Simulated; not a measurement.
# La: energy over the lattice constants a and c

Aim: map the energy of La (P6_3/mmc, No. 194; 4 atoms in the cell) over two coordinates, and find its wells, ridges and stiffness.

Method: DFT PBEsol, scalar-relativistic, plane waves, PAW.

72 further runs of the same task are left out: 72 set aside as unsound or not needed.

**Experimental background.**

“In situ and real-time monitoring of structure formation during non-reactive sputter deposition of lanthanum and reactive sputter deposition of lanthanum nitride”, 2018, pmc:6068614 quotes, for a bulk crystal of La: lattice constant a 3.772 Å.

The runs below are set against these values where they give the same quantity.

### 1 The system as given

It takes space group P6_3/mmc (No. 194, hexagonal). Conventional cell: a = 3.770 Å, b = 3.770 Å, c = 12.130 Å, α = 90.00°, β = 90.00°, γ = 120.00°. Around La (site symmetry -3m) lie 12 La at 3.73 to 3.77 Å. La (site symmetry -6m2) has 12 La at 3.73 to 3.77 Å as nearest neighbours.

Coordinates:

```cif
data_structure
_symmetry_space_group_name_H-M 'P6_3/mmc'
_symmetry_Int_Tables_number 194
_cell_length_a 3.7700
_cell_length_b 3.7700
_cell_length_c 12.1300
_cell_angle_alpha 90.000
_cell_angle_beta 90.000
_cell_angle_gamma 120.000
_cell_volume 149.30
loop_
_atom_site_label
_atom_site_type_symbol
_atom_site_symmetry_multiplicity
_atom_site_Wyckoff_symbol
_atom_site_fract_x
_atom_site_fract_y
_atom_site_fract_z
_atom_site_occupancy
La1 La 2 a 0.00000 0.00000 0.00000 1
La2 La 2 c 0.33333 0.66667 0.25000 1
```

### 2 A first look at the start

Contents of input.yaml:

```yaml
crystal:
  lattice:
    - [3.77, 0.0, 0.0]
    - [-1.885, 3.2649157723, 0.0]
    - [0.0, 0.0, 12.13]
  atoms:
    - { symbol: La, position: [0.0, 0.0, 0.0] }
    - { symbol: La, position: [0.0, 0.0, 0.5] }
    - { symbol: La, position: [0.3333333333, 0.6666666667, 0.25] }
    - { symbol: La, position: [0.6666666667, 0.3333333333, 0.75] }
basis:
  ecutwfc: 420
kpoints:
  mp_grid: { grid: [6, 6, 2] }
hamiltonian:
  xc: pbesol
scf:
  occupations: { method: gaussian, width: 0.1 }
output:
  forces: true
  stress: true
  eigenvalues: true
```

Started as:

```bash
dft run input.yaml --threads 4 --pin off --max-ram 10240MiB --backend cpu --events-out ev --progress --plain --runs-dir out
```

Log, shortened:

```text
Warning: RAYON_NUM_THREADS=4 ignored (pool sized by the plan → 4); use --threads N
[...]
Pseudopotentials: kind: paw
Pseudopotential: La, paw, valence charge 11, recommended cutoff 420 eV (normal), La.paw
Functional definition: PBEsol
[...]
Crystal: 4 atoms, lattice volume = 149.305 Å³
Basis set: ecut = 420 eV, 2909 PW (Γ), exchange–correlation on 54×54×180 points (8 copies of the dense FFT grid, shifted against one another)
Bands: 27, of which v1, the nominal top of the filled ones, is band 22 counted from 1 (21 counted from 0)
Symmetry: 24 space group operations
Space group: P63/mmc (ITA 194), of the structure as read, at distance tolerance 5.3e-5 Å
k-points: 14 of 72
[...]
SCF converged after 7 iterations
Free energy (F): -24645.049551 eV
[...]
E sigma→0 (E₀):  -24645.033992 eV
Entropy (-TS):   -0.031117 eV (-7.779 meV/atom)
Fermi energy:    10.863930 eV
[...]
--- Forces (eV/Å), atoms counted from 1 ---
  atom   1  La     0.00000000    -0.00000000     0.00000000
  atom   2  La    -0.00000000     0.00000000    -0.00000000
  atom   3  La    -0.00000000     0.00000000     0.00000000
  atom   4  La    -0.00000000     0.00000000     0.00000000
[...]
--- Stress (GPa, compression-positive) ---
       -2.074348       0.000000       0.000000
        0.000000      -2.074348       0.000000
        0.000000       0.000000      -2.106368
  P = ⅓ Tr σ = -2.0850 GPa (-20.850 kbar)
--- Band table (eV; the first three rows and the last of 14) ---
[... band rows left out ...]
[...]
```

Run time: 1.8 s. Hardware: 4 threads of Intel Xeon at 2.70GHz, shared host; peak memory 0.51 GiB.

The probe gives pressure -2.1 GPa, largest force 0.00 eV/Å, gap on this mesh none (metal). By this gap the next run takes a mesh of 15×15×4.

### 3 The relaxation

Edit input.yaml of step 2 so:

```diff
@@ -13,3 +13,3 @@
 kpoints:
-  mp_grid: { grid: [6, 6, 2] }
+  mp_grid: { grid: [15, 15, 4] }
 hamiltonian:
@@ -22 +22,6 @@
   eigenvalues: true
+relax:
+  adjacent_minimum: "off"
+  f_tol: 0.005
+  max_steps: 80
+  cell: { stress_tol: 0.05 }
```

Started as:

```bash
dft run input.yaml --threads 4 --pin off --max-ram 10240MiB --backend cpu --events-out ev --progress --plain --runs-dir out
```

Log:

```text
Warning: RAYON_NUM_THREADS=4 ignored (pool sized by the plan → 4); use --threads N
Engine: dft, x86_64-unknown-linux-gnu
[... 3 set-up lines as earlier in the session ...]
  exchange = pbesol_x
  correlation = pbesol_c
Crystal: 4 atoms, lattice volume = 149.305 Å³
Basis set: ecut = 420 eV, 2909 PW (Γ), exchange–correlation on 54×54×180 points (8 copies of the dense FFT grid, shifted against one another)
Bands: 27, of which v1, the nominal top of the filled ones, is band 22 counted from 1 (21 counted from 0)
[... 2 set-up lines as earlier in the session ...]
k-points: 81 of 900
Non-local potential: La, projectors of the file, l = 0: 3, l = 1: 2, l = 2: 2, l = 3: 3
PAW form: soft (Blöchl's): semilocal exchange-correlation on the pseudo side does not see the compensation charge
PAW frozen core: La, regenerated for the run's functional, and the local potential with it (the file was generated under x = pbe(κ = 0.804, μ = 0.2195149727645171), c = pbe(β = 0.06672455060314922))
PAW one-centre angular grid: La, 590 points (default); XC on 64 Gauss nodes
Initial density: superposition of atomic densities (neutral atoms: chi_scale 0, normalization atom), corrected by the library's trained network
Initial wavefunctions: pseudopotential atomic-orbital guess
Functional: x = pbesol(κ = 0.804, μ = 0.12345679012345678), c = pbesol(β = 0.046)
SCF iter   1: F=—  HF=-24645.024739 eV  |F-HF|=—  |Δ(HF+E_count)|=         —  Δρ=3.51e-3  dr2=1.84e-2  ethr=1.77e-3  ⟨swp⟩=6.6  Hψ=10961  notcnv=0
preconditioner: auto → Kerker (q_TF=auto, 2.226 Å⁻¹)  [metal: Δε(μ)=0.013 eV  Ē_g=11.924 eV  σ=0.100 eV  W_gap=0.07  n_scr=38 (ndim 8)  ℏωp=18.2 eV  f_vac=0.000  D(μ)=6.86/eV (n_scr^D=64)]
SCF iter   2: F=—  HF=-24645.022588 eV  |F-HF|=—  |Δ(HF+E_count)|=   2.15e-3  Δρ=2.18e-3  dr2=7.69e-3  ethr=4.18e-5  ⟨swp⟩=2.3  Hψ=4398  notcnv=0  defer=2
SCF iter   3: F=—  HF=-24645.022344 eV  |F-HF|=—  |Δ(HF+E_count)|=   2.43e-4  Δρ=3.30e-4  dr2=1.70e-4  ethr=1.75e-5  ⟨swp⟩=2.3  Hψ=3235  notcnv=0  defer=2
SCF iter   4: F=—  HF=-24645.022324 eV  |F-HF|=—  |Δ(HF+E_count)|=   1.99e-5  Δρ=8.91e-5  dr2=9.57e-6  ethr=3.86e-7  ⟨swp⟩=2.2  Hψ=3266  notcnv=0  defer=2
SCF iter   5: F=—  HF=-24645.022343 eV  |F-HF|=—  |Δ(HF+E_count)|=   1.83e-5  Δρ=2.23e-5  dr2=8.18e-7  ethr=2.17e-8  ⟨swp⟩=1.6  Hψ=2752  notcnv=0  defer=4
SCF iter   6: F=-24645.022343 eV  HF=-24645.022343 eV  |F-HF|=3.34e-8  |Δ(HF+E_count)|=   2.96e-9  Δρ=4.89e-6  dr2=6.12e-8  ethr=2.27e-10  ⟨swp⟩=11.3  Hψ=12449  notcnv=0
SCF 1 converged in 6 iterations: F = -24645.022343 eV  dr2 = 6.12e-8
relax step   1: F+E_penalty+E_count = -24645.02234270 eV  Δ(F+E_penalty+E_count) = +0.000e0 eV  max|allowed force component| = 2.776e-17 eV/Å  Δτ_max = 0.0000 Å  P = -2.223 GPa  Ω = 149.305 Å³  (6 SCF iters, dr2 threshold 1.00e-7 eV, accepted)
Crystal: 4 atoms, lattice volume = 140.028 Å³
Basis set: ecut = 420 eV, 2763 PW (Γ), exchange–correlation on 54×54×180 points (8 copies of the dense FFT grid, shifted against one another)
Initial density: handed on by an earlier stage of this run
Initial wavefunctions: those handed on with the density
iter 1 solved again at ethr=3.06e-5 eV; its pass at ethr=3.10e-3 eV (dr2=1.34e-2 eV) is discarded
SCF iter   1: F=—  HF=-24645.115511 eV  |F-HF|=—  |Δ(HF+E_count)|=         —  Δρ=2.67e-3  dr2=1.23e-2  ethr=3.06e-5  ⟨swp⟩=2.8  Hψ=17150  notcnv=0
preconditioner: auto → Kerker (q_TF=auto, 2.250 Å⁻¹)  [metal: Δε(μ)=0.007 eV  Ē_g=11.895 eV  σ=0.100 eV  W_gap=0.04  n_scr=38 (ndim 8)  ℏωp=18.8 eV  f_vac=0.000  D(μ)=6.35/eV (n_scr^D=52)]
SCF iter   2: F=—  HF=-24645.112036 eV  |F-HF|=—  |Δ(HF+E_count)|=   3.47e-3  Δρ=1.37e-3  dr2=3.34e-3  ethr=2.79e-5  ⟨swp⟩=2.3  Hψ=3075  notcnv=0
SCF iter   3: F=—  HF=-24645.110613 eV  |F-HF|=—  |Δ(HF+E_count)|=   1.42e-3  Δρ=1.52e-4  dr2=2.50e-5  ethr=7.60e-6  ⟨swp⟩=2.0  Hψ=3888  notcnv=0
SCF iter   4: F=—  HF=-24645.110623 eV  |F-HF|=—  |Δ(HF+E_count)|=   9.97e-6  Δρ=3.23e-5  dr2=3.30e-6  ethr=5.69e-8  ⟨swp⟩=2.5  Hψ=3478  notcnv=0
SCF iter   5: F=-24645.110622 eV  HF=-24645.110622 eV  |F-HF|=1.33e-7  |Δ(HF+E_count)|=   5.35e-7  Δρ=1.22e-5  dr2=3.27e-7  ethr=9.09e-10  ⟨swp⟩=8.7  Hψ=12707  notcnv=0
SCF 2 converged in 5 iterations: F = -24645.110622 eV  dr2 = 3.27e-7
relax step   2: F+E_penalty+E_count = -24645.11062196 eV  Δ(F+E_penalty+E_count) = -8.828e-2 eV  max|allowed force component| = 7.806e-17 eV/Å  Δτ_max = 0.0000 Å  P = -0.757 GPa  Ω = 140.028 Å³  energy of the carried Pulay correction = +1.402e-4 eV  (5 SCF iters, dr2 threshold 4.00e-7 eV, accepted)
Crystal: 4 atoms, lattice volume = 135.668 Å³
Basis set: ecut = 420 eV, 2619 PW (Γ), exchange–correlation on 54×54×180 points (8 copies of the dense FFT grid, shifted against one another)
iter 1 solved again at ethr=8.36e-6 eV; its pass at ethr=3.10e-3 eV (dr2=3.68e-3 eV) is discarded
SCF iter   1: F=—  HF=-24645.121992 eV  |F-HF|=—  |Δ(HF+E_count)|=         —  Δρ=1.44e-3  dr2=3.55e-3  ethr=8.36e-6  ⟨swp⟩=2.0  Hψ=15568  notcnv=0
preconditioner: auto → Kerker (q_TF=auto, 2.261 Å⁻¹)  [metal: Δε(μ)=0.009 eV  Ē_g=11.919 eV  σ=0.100 eV  W_gap=0.05  n_scr=38 (ndim 8)  ℏωp=19.1 eV  f_vac=0.000  D(μ)=6.14/eV (n_scr^D=52)]
SCF iter   2: F=—  HF=-24645.120984 eV  |F-HF|=—  |Δ(HF+E_count)|=   1.01e-3  Δρ=7.46e-4  dr2=9.88e-4  ethr=8.07e-6  ⟨swp⟩=2.1  Hψ=3183  notcnv=0
SCF iter   3: F=—  HF=-24645.120562 eV  |F-HF|=—  |Δ(HF+E_count)|=   4.23e-4  Δρ=8.96e-5  dr2=8.22e-6  ethr=2.25e-6  ⟨swp⟩=2.1  Hψ=3708  notcnv=0
SCF iter   4: F=—  HF=-24645.120562 eV  |F-HF|=—  |Δ(HF+E_count)|=   3.15e-7  Δρ=1.62e-5  dr2=7.13e-7  ethr=9.09e-10  ⟨swp⟩=12.0  Hψ=14032  notcnv=0
SCF iter   5: F=-24645.120562 eV  HF=-24645.120562 eV  |F-HF|=4.74e-8  |Δ(HF+E_count)|=   7.49e-8  Δρ=6.26e-6  dr2=9.23e-8  ethr=9.09e-10  ⟨swp⟩=7.0  Hψ=9920  notcnv=0
SCF 3 converged in 5 iterations: F = -24645.120562 eV  dr2 = 9.23e-8
relax step   3: F+E_penalty+E_count = -24645.12056182 eV  Δ(F+E_penalty+E_count) = -9.940e-3 eV  max|allowed force component| = 3.701e-17 eV/Å  Δτ_max = 0.0000 Å  P = +0.054 GPa  Ω = 135.668 Å³  energy of the carried Pulay correction = +2.091e-4 eV  (5 SCF iters, dr2 threshold 4.00e-7 eV, accepted)
Crystal: 4 atoms, lattice volume = 135.950 Å³
iter 1 solved again at ethr=2.35e-8 eV; its pass at ethr=3.10e-3 eV (dr2=1.03e-5 eV) is discarded
SCF iter   1: F=—  HF=-24645.120613 eV  |F-HF|=—  |Δ(HF+E_count)|=         —  Δρ=9.78e-5  dr2=1.58e-5  ethr=2.35e-8  ⟨swp⟩=3.4  Hψ=16834  notcnv=0
preconditioner: auto → Kerker (q_TF=auto, 2.261 Å⁻¹)  [metal: Δε(μ)=0.009 eV  Ē_g=11.924 eV  σ=0.100 eV  W_gap=0.05  n_scr=38 (ndim 8)  ℏωp=19.1 eV  f_vac=0.000  D(μ)=6.19/eV (n_scr^D=52)]
SCF iter   2: F=—  HF=-24645.120607 eV  |F-HF|=—  |Δ(HF+E_count)|=   5.61e-6  Δρ=5.00e-5  dr2=4.26e-6  ethr=2.35e-8  ⟨swp⟩=2.4  Hψ=3305  notcnv=0
SCF iter   3: F=—  HF=-24645.120605 eV  |F-HF|=—  |Δ(HF+E_count)|=   2.39e-6  Δρ=5.56e-6  dr2=3.05e-8  ethr=9.68e-9  ⟨swp⟩=2.0  Hψ=3686  notcnv=0
SCF iter   4: F=-24645.120605 eV  HF=-24645.120605 eV  |F-HF|=5.28e-10  |Δ(HF+E_count)|=   5.76e-9  Δρ=8.94e-7  dr2=1.36e-9  ethr=2.12e-11  ⟨swp⟩=8.8  Hψ=12398  notcnv=0
SCF 4 converged in 4 iterations: F = -24645.120605 eV  dr2 = 1.36e-9
relax step   4: F+E_penalty+E_count = -24645.12060456 eV  Δ(F+E_penalty+E_count) = -4.274e-5 eV  max|allowed force component| = 1.972e-31 eV/Å  Δτ_max = 0.0000 Å  P = -0.001 GPa  Ω = 135.950 Å³  energy of the carried Pulay correction = +2.046e-4 eV  (4 SCF iters, dr2 threshold 9.31e-9 eV, accepted)
Basis set: ecut = 420 eV, 2619 PW (Γ), exchange–correlation on 50×50×160 points (8 copies of the dense FFT grid, shifted against one another)
Initial wavefunctions: pseudopotential atomic-orbital guess (no wavefunctions were taken with the density)
iter 1 solved again at ethr=1.21e-7 eV; its pass at ethr=3.10e-3 eV (dr2=5.34e-5 eV) is discarded
SCF iter   1: F=—  HF=-24645.120338 eV  |F-HF|=—  |Δ(HF+E_count)|=         —  Δρ=2.19e-5  dr2=8.90e-8  ethr=1.21e-7  ⟨swp⟩=5.1  Hψ=18319  notcnv=0
SCF iter   2: F=—  HF=-24645.120361 eV  |F-HF|=—  |Δ(HF+E_count)|=   2.31e-5  Δρ=1.18e-5  dr2=2.70e-8  ethr=2.02e-10  ⟨swp⟩=2.5  Hψ=4094  notcnv=0
SCF iter   3: F=—  HF=-24645.120361 eV  |F-HF|=—  |Δ(HF+E_count)|=   6.48e-8  Δρ=8.51e-7  dr2=9.24e-10  ethr=6.14e-11  ⟨swp⟩=2.3  Hψ=3963  notcnv=0
SCF iter   4: F=-24645.120361 eV  HF=-24645.120361 eV  |F-HF|=1.46e-11  |Δ(HF+E_count)|=  9.09e-11  Δρ=2.12e-7  dr2=3.07e-11  ethr=1.00e-12  ⟨swp⟩=4.5  Hψ=10766  notcnv=0
SCF 5 converged in 4 iterations: F = -24645.120361 eV  dr2 = 3.07e-11
relax step   5: F+E_penalty+E_count = -24645.12036143 eV  Δ(F+E_penalty+E_count) = +2.431e-4 eV  max|allowed force component| = 2.891e-18 eV/Å  Δτ_max = 0.0000 Å  P = +0.001 GPa  Ω = 135.950 Å³  stress off target by 9.51e-4 GPa  SCF on the basis re-selected at this cell (its energy is not comparable with the rows above)  (4 SCF iters)
basis re-selected at this cell: Δ(F+E_penalty+E_count) = +2.431e-4 eV, ΔP = +0.002 GPa vs the last step (what re-selecting the basis moved, of the pressure what is left beyond the Pulay correction that the steps carried, after the strain that the cell walked since its last selection, with what the two solves' SCF thresholds leave and, on support functions, any second-order correction that the steps lacked; it is no measure of the basis error at this ecutwfc). The dense FFT grid was sized anew with the basis: this SCF ran on 25×25×80 points, the steps before it on 27×27×90, so part of this shift can come from that change (see relax.cell in the input reference). This SCF's stress stands 9.51e-4 GPa from its target on what of the cell is left free (relax.cell.stress_tol is 5.00e-2 GPa) and its largest allowed force component is 2.89e-18 eV/Å (relax.f_tol is 5.00e-3 eV/Å): within both
SCF converged after 4 iterations
Free energy (F): -24645.120361 eV
Harris-Foulkes:  -24645.120361 eV  (|F-HF|=1.46e-11)
Internal energy: -24645.089424 eV  (E = F + TS)
E sigma→0 (E₀):  -24645.104893 eV
Entropy (-TS):   -0.030937 eV (-7.734 meV/atom)
Fermi energy:    12.088299 eV
--- Per-component energies (eV) ---
  E_band       = -130.424946
  E_kinetic    = 777.454808
  E_local      = -1222.389202  (includes V_loc(G=0)·N_el)
  E_nonlocal   = 385.620451
  E_hartree    = 388.913336
  E_xc         = -555.397075
  E_vxc        = -591.743956  (∫ρ·V_xc dr)
  E_paw        = -21313.047470  (= ΣΔE_a)
  E_vpaw       = -257.193589  (= ΣTr[D̂ρ^β])
  E_aug_tail   = -0.000001  (compensation charges beyond the density's cutoff)
  E_ewald      = -3106.922309
  E_core_change = 0.678038  (= ΣΔE_core)
  E_smearing   = -0.030937  (= −TS)
  E_closure    = -0.000000  (closes the sum)
  Σ components = -24645.120361   (vs F -24645.120361, Δ=0.00e0)
--- Forces (eV/Å), atoms counted from 1 ---
  atom   1  La     0.00000000    -0.00000000     0.00000000
  atom   2  La     0.00000000     0.00000000     0.00000000
  atom   3  La    -0.00000000     0.00000000     0.00000000
  atom   4  La    -0.00000000     0.00000000     0.00000000
  max |Σ_I F_I| component: 6.94e-18 eV/Å
--- Stress (GPa, compression-positive) ---
        0.000951       0.000000       0.000000
        0.000000       0.000951       0.000000
        0.000000       0.000000       0.000502
  P = ⅓ Tr σ = 0.0008 GPa (0.008 kbar)
--- Band table (eV; the first three rows and the last of 81) ---
  k-point 0: bands = ["-20.6730", "-20.5269", "-20.5258", "-20.3727", "-5.2377", "-4.3774", "-4.3764", "-3.6739", "-3.6739", "-3.5526", "-3.5526", "-3.5461", "-3.5461", "-3.4204", "-3.4204", "-3.3738", "8.9099", "10.1855", "10.2839", "10.2866", "12.6477", "12.8038", "13.3306", "13.3306", "13.3638", "13.3732", "13.4143"]
  k-point 1: bands = ["-20.6621", "-20.5833", "-20.4684", "-20.3847", "-5.1757", "-4.7194", "-4.0141", "-3.6646", "-3.6646", "-3.5976", "-3.5976", "-3.5005", "-3.5005", "-3.4571", "-3.4304", "-3.4304", "9.0492", "9.9152", "10.2202", "10.3780", "12.6475", "13.1037", "13.1244", "13.3529", "13.3529", "13.4217", "13.4217"]
  k-point 2: bands = ["-20.6307", "-20.6307", "-20.4185", "-20.4185", "-4.9965", "-4.9965", "-3.6873", "-3.6873", "-3.6379", "-3.6379", "-3.6379", "-3.6379", "-3.4586", "-3.4586", "-3.4586", "-3.4586", "9.4271", "9.4271", "10.3069", "10.3069", "12.8493", "12.8493", "13.4014", "13.4014", "13.4014", "13.4014", "13.4051"]
  k-point 80: bands = ["-20.3307", "-20.3307", "-20.3299", "-20.3299", "-4.8173", "-4.8173", "-4.7294", "-4.7294", "-4.4927", "-4.4927", "-4.4073", "-4.4073", "-3.8595", "-3.8595", "-3.8331", "-3.8331", "10.7959", "10.7959", "11.6990", "11.6990", "12.0963", "12.0963", "12.1527", "12.1527", "13.0761", "13.0761", "13.1092"]
--- Relaxed structure (4 steps of the walk, 4 accepted, 1 SCFs on fresh bases) ---
  F+E_penalty+E_count = -24645.12036143 eV   max|allowed force component| = 2.891e-18 eV/Å   (the final SCF, on the basis selected at the relaxed cell)
  cell:  # Å, volume = 135.9504 Å³
    - [3.6612629056979014, 0.0, 0.0]
    - [-1.8306314528489507, 3.170746686268012, 0.0]
    - [0.0, 0.0, 11.710837946118193]
  atoms:
    - { symbol: La, position: [6.78894817324235e-34, 6.574777320151657e-35, 6.563096035403084e-37] }
    - { symbol: La, position: [7.169680158485475e-34, 7.803707660366917e-35, 0.49999999999999994] }
    - { symbol: La, position: [0.3333333333333332, 0.6666666666666665, 0.24999999999999997] }
    - { symbol: La, position: [0.6666666666666667, 0.3333333333333332, 0.7499999999999999] }
```

Wall time 36 s (4 threads of Intel Xeon at 2.70GHz, shared host); peak memory 0.7 GiB.

Relaxation path:

```csv
step,E - E(step 1) (eV/cell),largest force component (eV/Å),pressure (GPa),volume (Å³)
1,0.0000,0.0000,-2.22,149.30
2,-0.0883,0.0000,-0.76,140.03
3,-0.0982,0.0000,0.05,135.67
4,-0.0983,0.0000,0.00,135.95
5,-0.0980,0.0000,0.00,135.95
```

Step 1 is the start. Step 5 repeats the geometry before it on a plane-wave basis chosen anew for that cell, so its energy need not be comparable with the rows above.

|  | before | after | change |
| --- | --- | --- | --- |
| a (Å) | 3.770 | 3.661 | -2.9 % |
| b (Å) | 3.770 | 3.661 | -2.9 % |
| c (Å) | 12.130 | 11.711 | -3.5 % |
| volume (Å³/atom) | 37.33 | 33.99 | -8.9 % |
| shortest distance (Å) | 3.733 | 3.611 | -3.3 % |
| space group (0.01 Å) | P6_3/mmc | P6_3/mmc | same |

The run keeps the 24 symmetry operations of the start, so it could not have lowered the symmetry.

(Continued in part 2 of 3.)
